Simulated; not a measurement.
# CdSeO3: one candidate of a structure search, part 2 of 3

Where does this trial cell of CdSeO3 go when cell and atoms are let free?

DFT PBE, scalar-relativistic, plane waves, PAW. Earlier steps stand in the parts before.

## 4. Rough relaxation on the coarse mesh

The input, input.yaml:

```yaml
crystal:
  lattice:
    - [2.95450852, 1.70578629, 2.40769848]
    - [-2.95450852, 1.70578629, 2.40769848]
    - [0.0, -3.41157258, 2.40769848]
  atoms:
    - { symbol: Cd, position: [0.5, 0.5, 0.5] }
    - { symbol: Se, position: [0.0, 0.0, 0.0] }
    - { symbol: O, position: [0.5, 0.98914099, 0.01085901] }
    - { symbol: O, position: [0.98914099, 0.01085901, 0.5] }
    - { symbol: O, position: [0.01085901, 0.5, 0.98914099] }
basis:
  ecutwfc: 420
kpoints:
  mp_grid: { grid: [6, 6, 6] }
hamiltonian:
  xc: pbe
scf:
  occupations: { method: gaussian, width: 0.1 }
  lower_state_search: "off"
output:
  forces: true
  stress: true
  eigenvalues: true
relax:
  adjacent_minimum: "off"
  f_tol: 0.04
  max_steps: 70
  cell: { stress_tol: 0.4 }
```

On the command line:

```
dft run input.yaml --threads 1 --pin off --max-ram 2560MiB --backend cpu --events-out ev --progress --plain --runs-dir out
```

Standard output:

```text
Warning: RAYON_NUM_THREADS=1 ignored (pool sized by the plan → 1); use --threads N
Engine: dft, x86_64-unknown-linux-gnu
Pseudopotentials: kind: paw
Pseudopotential: Cd, paw, valence charge 20, recommended cutoff 420 eV (normal), Cd.paw
Pseudopotential: Se, paw, valence charge 16, recommended cutoff 420 eV (normal), Se.paw
Pseudopotential: O, paw, valence charge 6, recommended cutoff 420 eV (normal), O.paw
Functional definition: PBE
  parameter kappa = 0.804
  parameter beta = 0.06672455060314922
  exchange = pbe_x(kappa = kappa, mu = beta*pi^2/3)
  correlation = pbe_c(beta = beta)
Crystal: 5 atoms, lattice volume = 72.805 Å³
Basis set: ecut = 420 eV, 1365 PW (Γ), exchange–correlation on 60×60×60 points (8 copies of the dense FFT grid, shifted against one another)
Bands: 33, of which v1, the nominal top of the filled ones, is band 27 counted from 1 (26 counted from 0)
Symmetry: 6 space group operations
Space group: R32 (ITA 155), of the structure as read, at distance tolerance 4.2e-5 Å
k-points: 32 of 216 (time reversal used)
Non-local potential: Cd, projectors of the file, l = 0: 3, l = 1: 2, l = 2: 2, l = 3: 1
Non-local potential: Se, projectors of the file, l = 0: 2, l = 1: 2, l = 2: 3, l = 3: 1
Non-local potential: O, projectors of the file, l = 0: 2, l = 1: 2, l = 2: 1
PAW form: soft (Blöchl's): semilocal exchange-correlation on the pseudo side does not see the compensation charge
PAW one-centre angular grid: Cd, 590 points (default); XC on 64 Gauss nodes
PAW one-centre angular grid: Se, 590 points (default); XC on 64 Gauss nodes
PAW one-centre angular grid: O, 110 points (default); XC on 64 Gauss nodes
Initial density: superposition of atomic densities (neutral atoms: chi_scale 0, normalization atom), corrected by the library's trained network
Initial wavefunctions: pseudopotential atomic-orbital guess
Functional: x = pbe(κ = 0.804, μ = 0.2195149727645171), c = pbe(β = 0.06672455060314922)
SCF iter   1: F=—  HF=-15419.851028 eV  |F-HF|=—  |Δ(HF+E_count)|=         —  Δρ=6.29e-3  dr2=2.53e-2  ethr=1.77e-3  ⟨swp⟩=5.5  Hψ=3986  notcnv=0  defer=1
preconditioner: auto → Kerker (q_TF=auto, 2.596 Å⁻¹)  [metal: Δε(μ)=0.124 eV  Ē_g=11.777 eV  σ=0.100 eV  W_gap=0.48  n_scr=18 (ndim 8)  ℏωp=26.1 eV  f_vac=0.015  D(μ)=0.77/eV (n_scr^D=0)]
SCF iter   2: F=—  HF=-15419.847809 eV  |F-HF|=—  |Δ(HF+E_count)|=   3.22e-3  Δρ=2.39e-3  dr2=1.83e-3  ethr=4.68e-5  ⟨swp⟩=2.0  Hψ=1617  notcnv=0  defer=2
SCF iter   3: F=—  HF=-15419.847662 eV  |F-HF|=—  |Δ(HF+E_count)|=   1.47e-4  Δρ=1.27e-3  dr2=8.37e-4  ethr=3.38e-6  ⟨swp⟩=2.7  Hψ=1714  notcnv=0  defer=2
SCF iter   4: F=—  HF=-15419.847590 eV  |F-HF|=—  |Δ(HF+E_count)|=   7.27e-5  Δρ=5.76e-4  dr2=2.15e-4  ethr=1.55e-6  ⟨swp⟩=1.0  Hψ=1013  notcnv=0  defer=2
SCF iter   5: F=—  HF=-15419.847550 eV  |F-HF|=—  |Δ(HF+E_count)|=   4.02e-5  Δρ=1.42e-4  dr2=2.48e-5  ethr=3.99e-7  ⟨swp⟩=2.3  Hψ=1655  notcnv=0  defer=2
SCF iter   6: F=—  HF=-15419.847531 eV  |F-HF|=—  |Δ(HF+E_count)|=   1.89e-5  Δρ=3.66e-5  dr2=1.03e-6  ethr=4.60e-8  ⟨swp⟩=2.4  Hψ=1548  notcnv=0  defer=2
SCF iter   7: F=-15419.847531 eV  HF=-15419.847531 eV  |F-HF|=9.26e-9  |Δ(HF+E_count)|=   7.55e-8  Δρ=8.55e-6  dr2=3.64e-8  ethr=1.85e-10  ⟨swp⟩=6.3  Hψ=4659  notcnv=0
SCF 1 converged in 7 iterations: F = -15419.847531 eV  dr2 = 3.64e-8
relax step   1: F+E_penalty+E_count = -15419.84753074 eV  Δ(F+E_penalty+E_count) = +0.000e0 eV  max|allowed force component| = 7.806e-2 eV/Å  Δτ_max = 0.0000 Å  P = -15.186 GPa  Ω = 72.805 Å³  (7 SCF iters, dr2 threshold 1.00e-7 eV, accepted)
Crystal: 5 atoms, lattice volume = 63.208 Å³
Basis set: ecut = 420 eV, 1237 PW (Γ), exchange–correlation on 60×60×60 points (8 copies of the dense FFT grid, shifted against one another)
Initial density: handed on by an earlier stage of this run
Initial wavefunctions: those handed on with the density
iter 1 solved again at ethr=3.49e-4 eV; its pass at ethr=3.10e-3 eV (dr2=1.88e-1 eV) is discarded
SCF iter   1: F=—  HF=-15420.504872 eV  |F-HF|=—  |Δ(HF+E_count)|=         —  Δρ=1.58e-2  dr2=1.85e-1  ethr=3.49e-4  ⟨swp⟩=1.0  Hψ=4968  notcnv=0
preconditioner: auto → Resta (q_TF=auto, 2.658 Å⁻¹)  ε∞=5.6  [insulator: Δε(μ)=0.284 eV  Ē_g=13.018 eV  σ=0.100 eV  W_gap=0.64  n_scr=18 (ndim 8)  ℏωp=28.0 eV  f_vac=0.001  D(μ)=0.58/eV (n_scr^D=0)  ε∞_Penn≈5.6]
SCF iter   2: F=—  HF=-15420.461502 eV  |F-HF|=—  |Δ(HF+E_count)|=   4.34e-2  Δρ=8.37e-3  dr2=6.08e-2  ethr=3.43e-4  ⟨swp⟩=2.0  Hψ=1676  notcnv=0
SCF iter   3: F=—  HF=-15420.442185 eV  |F-HF|=—  |Δ(HF+E_count)|=   1.93e-2  Δρ=1.87e-3  dr2=4.54e-3  ethr=1.13e-4  ⟨swp⟩=2.4  Hψ=1666  notcnv=0  defer=8
SCF iter   4: F=—  HF=-15420.440956 eV  |F-HF|=—  |Δ(HF+E_count)|=   1.23e-3  Δρ=5.34e-4  dr2=1.02e-4  ethr=8.40e-6  ⟨swp⟩=2.1  Hψ=1466  notcnv=0  defer=8
SCF iter   5: F=—  HF=-15420.440977 eV  |F-HF|=—  |Δ(HF+E_count)|=   2.15e-5  Δρ=1.46e-4  dr2=6.22e-6  ethr=1.89e-7  ⟨swp⟩=2.0  Hψ=1867  notcnv=0  defer=12
SCF iter   6: F=-15420.440983 eV  HF=-15420.440983 eV  |F-HF|=1.94e-7  |Δ(HF+E_count)|=   6.25e-6  Δρ=2.36e-5  dr2=4.97e-7  ethr=9.26e-10  ⟨swp⟩=7.6  Hψ=4854  notcnv=0
SCF 2 converged in 6 iterations: F = -15420.440983 eV  dr2 = 4.97e-7
relax step   2: F+E_penalty+E_count = -15420.44098315 eV  Δ(F+E_penalty+E_count) = -5.935e-1 eV  max|allowed force component| = 1.548e-2 eV/Å  Δτ_max = 0.0360 Å  P = -1.540 GPa  Ω = 63.208 Å³  energy of the carried Pulay correction = +3.268e-2 eV  (6 SCF iters, dr2 threshold 5.00e-7 eV, accepted)
Crystal: 5 atoms, lattice volume = 62.260 Å³
Basis set: ecut = 420 eV, 1219 PW (Γ), exchange–correlation on 60×60×60 points (8 copies of the dense FFT grid, shifted against one another)
iter 1 solved again at ethr=4.45e-6 eV; its pass at ethr=3.10e-3 eV (dr2=2.40e-3 eV) is discarded
SCF iter   1: F=—  HF=-15420.449092 eV  |F-HF|=—  |Δ(HF+E_count)|=         —  Δρ=2.14e-3  dr2=2.49e-3  ethr=4.45e-6  ⟨swp⟩=1.9  Hψ=4899  notcnv=0
preconditioner: auto → Resta (q_TF=auto, 2.664 Å⁻¹)  ε∞=5.7  [insulator: Δε(μ)=0.159 eV  Ē_g=13.013 eV  σ=0.100 eV  W_gap=0.57  n_scr=18 (ndim 8)  ℏωp=28.2 eV  f_vac=0.003  D(μ)=0.67/eV (n_scr^D=0)  ε∞_Penn≈5.7]
SCF iter   2: F=—  HF=-15420.448551 eV  |F-HF|=—  |Δ(HF+E_count)|=   5.41e-4  Δρ=1.11e-3  dr2=7.72e-4  ethr=4.45e-6  ⟨swp⟩=2.0  Hψ=1176  notcnv=0
SCF iter   3: F=—  HF=-15420.448341 eV  |F-HF|=—  |Δ(HF+E_count)|=   2.10e-4  Δρ=2.14e-4  dr2=4.99e-5  ethr=1.43e-6  ⟨swp⟩=2.6  Hψ=1590  notcnv=0
SCF iter   4: F=—  HF=-15420.448324 eV  |F-HF|=—  |Δ(HF+E_count)|=   1.68e-5  Δρ=7.14e-5  dr2=2.13e-6  ethr=9.23e-8  ⟨swp⟩=2.7  Hψ=1906  notcnv=0
iter 5 did not close the SCF: its close was put off for the readings that it lacked (scf_convergence_deferred on its scf_iter line)
SCF iter   5: F=-15420.448325 eV  HF=-15420.448324 eV  |F-HF|=6.43e-8  |Δ(HF+E_count)|=   4.32e-7  Δρ=1.69e-5  dr2=8.97e-8  ethr=3.95e-9  ⟨swp⟩=2.0  Hψ=1843  notcnv=0
SCF iter   6: F=-15420.448325 eV  HF=-15420.448325 eV  |F-HF|=5.59e-9  |Δ(HF+E_count)|=   9.01e-8  Δρ=4.49e-6  dr2=8.36e-9  ethr=1.66e-10  ⟨swp⟩=2.4  Hψ=3205  notcnv=0
SCF 3 converged in 6 iterations: F = -15420.448325 eV  dr2 = 8.36e-9
relax step   3: F+E_penalty+E_count = -15420.44832452 eV  Δ(F+E_penalty+E_count) = -7.341e-3 eV  max|allowed force component| = 2.013e-2 eV/Å  Δτ_max = 0.0053 Å  P = +0.555 GPa  Ω = 62.260 Å³  energy of the carried Pulay correction = +3.616e-2 eV  (6 SCF iters, dr2 threshold 5.00e-7 eV, accepted)
[... from here on, the SCF cycles and remarks between the steps are left out ...]
relax step   4: F+E_penalty+E_count = -15420.44806069 eV  Δ(F+E_penalty+E_count) = +2.638e-4 eV  max|allowed force component| = 2.286e-2 eV/Å  Δτ_max = 0.0022 Å  P = +0.061 GPa  Ω = 62.484 Å³  energy of the carried Pulay correction = +3.533e-2 eV  (6 SCF iters, dr2 threshold 5.00e-7 eV, accepted)
relax step   5: F+E_penalty+E_count = -15420.44823673 eV  Δ(F+E_penalty+E_count) = -1.760e-4 eV  max|allowed force component| = 2.935e-2 eV/Å  Δτ_max = 0.0072 Å  P = -0.105 GPa  Ω = 62.582 Å³  energy of the carried Pulay correction = +3.497e-2 eV  (7 SCF iters, accepted)
relax step   6: F+E_penalty+E_count = -15420.44890270 eV  Δ(F+E_penalty+E_count) = -6.660e-4 eV  max|allowed force component| = 3.855e-2 eV/Å  Δτ_max = 0.0081 Å  P = -0.128 GPa  Ω = 62.624 Å³  energy of the carried Pulay correction = +3.481e-2 eV  (7 SCF iters, accepted)
relax step   7: F+E_penalty+E_count = -15420.45500164 eV  Δ(F+E_penalty+E_count) = -6.099e-3 eV  max|allowed force component| = 8.415e-2 eV/Å  Δτ_max = 0.0345 Å  P = +0.008 GPa  Ω = 62.724 Å³  energy of the carried Pulay correction = +3.445e-2 eV  (8 SCF iters, accepted)
relax step   8: F+E_penalty+E_count = -15420.47938768 eV  Δ(F+E_penalty+E_count) = -2.439e-2 eV  max|allowed force component| = 1.561e-1 eV/Å  Δτ_max = 0.0602 Å  P = +0.189 GPa  Ω = 62.875 Å³  energy of the carried Pulay correction = +3.389e-2 eV  (6 SCF iters, dr2 threshold 4.96e-7 eV, accepted)
relax step   9: F+E_penalty+E_count = -15420.56273805 eV  Δ(F+E_penalty+E_count) = -8.335e-2 eV  max|allowed force component| = 2.180e-1 eV/Å  Δτ_max = 0.1184 Å  P = +0.248 GPa  Ω = 63.196 Å³  energy of the carried Pulay correction = +3.272e-2 eV  (7 SCF iters, dr2 threshold 5.00e-7 eV, accepted)
relax step  10: F+E_penalty+E_count = -15420.68050912 eV  Δ(F+E_penalty+E_count) = -1.178e-1 eV  max|allowed force component| = 2.400e-1 eV/Å  Δτ_max = 0.1952 Å  P = +1.123 GPa  Ω = 63.592 Å³  energy of the carried Pulay correction = +3.128e-2 eV  (7 SCF iters, dr2 threshold 5.00e-7 eV, accepted)
relax step  11: F+E_penalty+E_count = -15420.67955330 eV  Δ(F+E_penalty+E_count) = +9.558e-4 eV  max|allowed force component| = 2.127e-1 eV/Å  Δτ_max = 0.0834 Å  P = -0.110 GPa  Ω = 63.661 Å³  energy of the carried Pulay correction = +3.103e-2 eV  (7 SCF iters, dr2 threshold 5.00e-7 eV, rejected (line search))
relax step  12: F+E_penalty+E_count = -15420.69385929 eV  Δ(F+E_penalty+E_count) = -1.335e-2 eV  max|allowed force component| = 3.667e-3 eV/Å  Δτ_max = 0.0385 Å  P = -0.023 GPa  Ω = 63.862 Å³  energy of the carried Pulay correction = +3.030e-2 eV  (8 SCF iters, accepted)
relax step  13: F+E_penalty+E_count = -15420.68667915 eV  Δ(F+E_penalty+E_count) = +7.180e-3 eV  max|allowed force component| = 5.519e-3 eV/Å  Δτ_max = 0.0000 Å  P = -0.274 GPa  Ω = 63.862 Å³  stress off target by 4.97e-1 GPa  SCF on the basis re-selected at this cell (its energy is not comparable with the rows above)  (5 SCF iters)
relax step  14: F+E_penalty+E_count = -15420.68751148 eV  Δ(F+E_penalty+E_count) = -8.323e-4 eV  max|allowed force component| = 9.140e-4 eV/Å  Δτ_max = 0.0020 Å  P = +0.025 GPa  Ω = 63.752 Å³  energy of the carried Pulay correction = +3.515e-4 eV  (4 SCF iters, dr2 threshold 5.00e-7 eV, accepted)
iter 1 solved again at ethr=9.57e-8 eV; its pass at ethr=3.10e-3 eV (dr2=5.17e-5 eV) is discarded
SCF iter   1: F=—  HF=-15420.687249 eV  |F-HF|=—  |Δ(HF+E_count)|=         —  Δρ=3.74e-5  dr2=5.12e-7  ethr=9.57e-8  ⟨swp⟩=3.0  Hψ=6556  notcnv=0
preconditioner: auto → Resta (q_TF=auto, 2.654 Å⁻¹)  ε∞=6.0  [insulator: Δε(μ)=0.802 eV  Ē_g=12.504 eV  σ=0.100 eV  W_gap=0.57  n_scr=20 (ndim 8)  ℏωp=27.9 eV  f_vac=0.019  D(μ)=0.14/eV (n_scr^D=0)  ε∞_Penn≈6.0]
SCF iter   2: F=—  HF=-15420.687202 eV  |F-HF|=—  |Δ(HF+E_count)|=   4.70e-5  Δρ=2.15e-5  dr2=2.25e-7  ethr=9.49e-10  ⟨swp⟩=2.0  Hψ=1332  notcnv=0
SCF iter   3: F=—  HF=-15420.687202 eV  |F-HF|=—  |Δ(HF+E_count)|=   1.50e-7  Δρ=1.32e-5  dr2=9.32e-8  ethr=4.17e-10  ⟨swp⟩=2.1  Hψ=1512  notcnv=0
SCF iter   4: F=-15420.687202 eV  HF=-15420.687202 eV  |F-HF|=3.20e-9  |Δ(HF+E_count)|=   2.24e-9  Δρ=2.80e-6  dr2=2.17e-9  ethr=5.93e-12  ⟨swp⟩=3.0  Hψ=4196  notcnv=0
SCF 15 converged in 4 iterations: F = -15420.687202 eV  dr2 = 2.17e-9
relax step  15: F+E_penalty+E_count = -15420.68720249 eV  Δ(F+E_penalty+E_count) = +3.090e-4 eV  max|allowed force component| = 9.766e-4 eV/Å  Δτ_max = 0.0000 Å  P = +0.017 GPa  Ω = 63.752 Å³  stress off target by 3.85e-2 GPa  SCF on the basis re-selected at this cell (its energy is not comparable with the rows above)  (4 SCF iters)
basis re-selected at this cell: Δ(F+E_penalty+E_count) = +3.090e-4 eV, ΔP = -0.008 GPa vs the last step (what re-selecting the basis moved, of the pressure what is left beyond the Pulay correction that the steps carried, after the strain that the cell walked since its last selection, with what the two solves' SCF thresholds leave and, on support functions, any second-order correction that the steps lacked; it is no measure of the basis error at this ecutwfc). This SCF's stress stands 3.85e-2 GPa from its target on what of the cell is left free (relax.cell.stress_tol is 4.00e-1 GPa) and its largest allowed force component is 9.77e-4 eV/Å (relax.f_tol is 4.00e-2 eV/Å): within both
SCF converged after 4 iterations
Free energy (F): -15420.687202 eV
Harris-Foulkes:  -15420.687202 eV  (|F-HF|=3.20e-9)
Internal energy: -15420.686512 eV  (E = F + TS)
E sigma→0 (E₀):  -15420.686857 eV
Entropy (-TS):   -0.000690 eV (-0.138 meV/atom)
Fermi energy:    11.406387 eV
--- Per-component energies (eV) ---
  E_band       = -790.624869
  E_kinetic    = 1139.684824
  E_local      = -6094.757583  (includes V_loc(G=0)·N_el)
  E_nonlocal   = -407.849530
  E_hartree    = 2804.725239
  E_xc         = -499.136513
  E_vxc        = -598.151877  (∫ρ·V_xc dr)
  E_paw        = -6473.910995  (= ΣΔE_a)
  E_vpaw       = -439.006338  (= ΣTr[D̂ρ^β])
  E_aug_tail   = 0.006270  (compensation charges beyond the density's cutoff)
  E_ewald      = -5889.448225
  E_smearing   = -0.000690  (= −TS)
  E_closure    = 0.000000  (closes the sum)
  Σ components = -15420.687202   (vs F -15420.687202, Δ=0.00e0)
--- Forces (eV/Å), atoms counted from 1 ---
  atom   1  Cd    -0.00000000     0.00000000     0.00000000
  atom   2  Se    -0.00000000     0.00000000    -0.00000000
  atom   3  O      0.00048828    -0.00084572    -0.00000000
  atom   4  O     -0.00097655     0.00000000     0.00000000
  atom   5  O      0.00048828     0.00084572     0.00000000
  max |Σ_I F_I| component: 3.35e-17 eV/Å
--- Stress (GPa, compression-positive) ---
        0.005869      -0.000000       0.000000
       -0.000000       0.005869       0.000000
        0.000000       0.000000       0.038480
  P = ⅓ Tr σ = 0.0167 GPa (0.167 kbar)
--- Band table (eV; the first three rows and the last of 32) ---
  k-point 0: bands = ["-91.1977", "-52.3478", "-52.2530", "-52.2530", "-39.7188", "-39.7137", "-39.7137", "-39.7010", "-39.7010", "-9.9014", "-6.8208", "-6.8208", "0.2809", "2.6696", "2.6696", "2.7482", "2.8069", "2.8069", "2.8463", "3.1520", "3.1520", "7.6166", "7.6166", "8.0321", "8.6936", "8.7988", "8.7988", "11.5026", "14.8927", "14.8927", "17.5464", "18.9475", "20.3933"]
  k-point 1: bands = ["-91.1977", "-52.3478", "-52.2531", "-52.2531", "-39.7188", "-39.7137", "-39.7136", "-39.7010", "-39.7009", "-9.7691", "-7.0659", "-6.7239", "-0.3778", "2.4467", "2.5701", "2.7560", "2.7628", "2.8174", "3.1196", "3.2911", "4.2895", "7.1185", "7.5572", "8.1682", "8.5426", "8.7634", "9.0789", "11.9336", "14.2726", "15.2184", "17.2323", "18.4132", "19.4971"]
  k-point 2: bands = ["-91.1977", "-52.3479", "-52.2533", "-52.2530", "-39.7188", "-39.7137", "-39.7135", "-39.7010", "-39.7008", "-9.4328", "-7.4860", "-6.6843", "-1.1441", "2.3102", "2.4036", "2.6881", "2.7476", "2.8775", "3.4174", "3.6437", "5.5589", "6.9888", "7.4630", "8.1264", "8.4232", "8.6673", "9.5111", "12.9226", "13.5785", "14.8830", "16.5685", "17.2796", "18.5352"]
  k-point 31: bands = ["-91.1977", "-52.3482", "-52.2534", "-52.2534", "-39.7189", "-39.7133", "-39.7133", "-39.7006", "-39.7006", "-7.6947", "-7.5089", "-7.5089", "-4.9632", "2.8764", "2.8764", "2.9008", "2.9130", "2.9130", "5.1964", "5.1964", "5.7200", "6.8561", "7.3916", "7.3916", "9.5490", "9.5490", "11.5229", "11.6414", "12.1664", "12.1664", "14.2744", "17.8497", "19.2939"]
--- Relaxed structure (13 steps of the walk, 12 accepted, 2 SCFs on fresh bases) ---
  F+E_penalty+E_count = -15420.68720249 eV   max|allowed force component| = 9.766e-4 eV/Å   (the final SCF, on the basis selected at the relaxed cell)
  cell:  # Å, volume = 63.7521 Å³
    - [2.7014442098567106, 1.5596795417615275, 2.521808244994563]
    - [-2.7014442098567106, 1.5596795417615275, 2.521808244994563]
    - [-6.818123368146517e-18, -3.119359083523055, 2.521808244994563]
  atoms:
    - { symbol: Cd, position: [0.4999999999999999, 0.4999999999999999, 0.4999999999999999] }
    - { symbol: Se, position: [-7.698993712240004e-19, -3.148623711533689e-19, 1.084761742377371e-18] }
    - { symbol: O, position: [0.5, 0.9162870922064614, 0.0837129077935383] }
    - { symbol: O, position: [0.9162870922064612, 0.08371290779353852, 0.4999999999999999] }
    - { symbol: O, position: [0.0837129077935384, 0.4999999999999998, 0.9162870922064614] }
```

Run time: 2.9 min. Hardware: 1 thread of AMD EPYC (Zen 3), shared host; peak memory 0.44 GiB.

The steps of the relaxation:

| step | energy from step 1 (eV/cell) | largest force component (eV/Å) | pressure (GPa) | volume (Å³) |
| --- | --- | --- | --- | --- |
| 1 | 0.0000 | 0.0781 | -15.19 | 72.81 |
| 2 | -0.5935 | 0.0155 | -1.54 | 63.21 |
| 3 | -0.6008 | 0.0201 | 0.56 | 62.26 |
| 4 | -0.6005 | 0.0229 | 0.06 | 62.48 |
| 5 | -0.6007 | 0.0293 | -0.10 | 62.58 |
| 6 | -0.6014 | 0.0386 | -0.13 | 62.62 |
| 7 | -0.6075 | 0.0841 | 0.01 | 62.72 |
| 8 | -0.6319 | 0.1561 | 0.19 | 62.88 |
| 9 | -0.7152 | 0.2180 | 0.25 | 63.20 |
| 10 | -0.8330 | 0.2400 | 1.12 | 63.59 |
| 11 | -0.8320 | 0.2127 | -0.11 | 63.66 |
| 12 | -0.8463 | 0.0037 | -0.02 | 63.86 |
| 13 | -0.8391 | 0.0055 | -0.27 | 63.86 |
| 14 | -0.8400 | 0.0009 | 0.02 | 63.75 |
| 15 | -0.8397 | 0.0010 | 0.02 | 63.75 |

Step 1 is the start. Steps 13, 15 each repeat the geometry before them on a plane-wave basis chosen anew, so the energy can jump there without any move. Step 11 was tried and not accepted.

Lengths and angles in the start's conventional setting:

|  | before | after | change |
| --- | --- | --- | --- |
| a (Å) | 5.909 | 5.403 | -8.6 % |
| b (Å) | 5.909 | 5.403 | -8.6 % |
| c (Å) | 7.223 | 7.565 | +4.7 % |
| volume (Å³/atom) | 14.56 | 12.75 | -12.4 % |
| shortest distance (Å) | 2.089 | 2.056 | -1.6 % |
| space group (0.01 Å) | R32 | R32 | same |

Forces and stress were held to the start's 6 operations: a distortion of lower symmetry was not tested.

## 5. Spin check on a coarse mesh

The input, input.yaml:

```yaml
crystal:
  lattice:
    - [2.7014442099, 1.5596795418, 2.521808245]
    - [-2.7014442099, 1.5596795418, 2.521808245]
    - [0.0, -3.1193590835, 2.521808245]
  atoms:
    - { symbol: Cd, position: [0.5, 0.5, 0.5] }
    - { symbol: Se, position: [0.0, 0.0, 0.0] }
    - { symbol: O, position: [0.5, 0.9162870922, 0.0837129078], spin: 1.0 }
    - { symbol: O, position: [0.9162870922, 0.0837129078, 0.5], spin: 1.0 }
    - { symbol: O, position: [0.0837129078, 0.5, 0.9162870922], spin: 1.0 }
basis:
  ecutwfc: 420
kpoints:
  mp_grid: { grid: [6, 6, 6] }
hamiltonian:
  xc: pbe
scf:
  occupations: { method: gaussian, width: 0.1 }
  lower_state_search: "off"
output:
  forces: true
  stress: true
  eigenvalues: true
  populations: true
magnetization:
  spin_polarized: true
```

On the command line:

```
dft run input.yaml --threads 1 --pin off --max-ram 2560MiB --backend cpu --events-out ev --progress --plain --runs-dir out
```

Standard output (excerpt; [...] marks lines left out):

```text
[...]
SCF converged after 16 iterations
Magnetization: 0.0000 μB (27.0000 up, 27.0000 down)
Absolute magnetization: 0.0000 μB (∫|ρ↑−ρ↓|, with the PAW one-centre terms)
Spin contamination: 0.0000 ħ² per cell (⟨S²⟩ above its minimum at these occupations)
[...]
       -0.000000       0.005827       0.000000
        0.000000       0.000000       0.038504
  P = ⅓ Tr σ = 0.0167 GPa (0.167 kbar)
--- Band table (eV; the first three rows and the last of 64) ---
[...]
--- Löwdin populations: 5 sites ---
  site symbol       q [e]    m [muB]
     0     Cd     18.5706    -0.0000
     1     Se     14.5471     0.0000
     2      O      6.8498    -0.0000
     3      O      6.8498    -0.0000
     4      O      6.8498    -0.0000
  spilling = 0.006165 (of n_electrons = 54.000000)
```

Wall time 41 s (1 thread of AMD EPYC (Zen 3), shared host); peak memory 0.45 GiB.

Site by site:

```
atom  Löwdin electrons
 Cd1             18.57
 Se2             14.55
  O3              6.85
  O4              6.85
  O5              6.85
```

The Löwdin counts miss 0.33 of the 54 electrons, which the atomic orbitals do not span, so they are no charges.

The same cell is solved with trial moments on O. The largest site moment that stays is 0.00 μB and the cell's total 0.00 μB. The workflow keeps spin only above 0.25 μB on a site, so the next run goes without spin.

(Continued in part 3 of 3.)
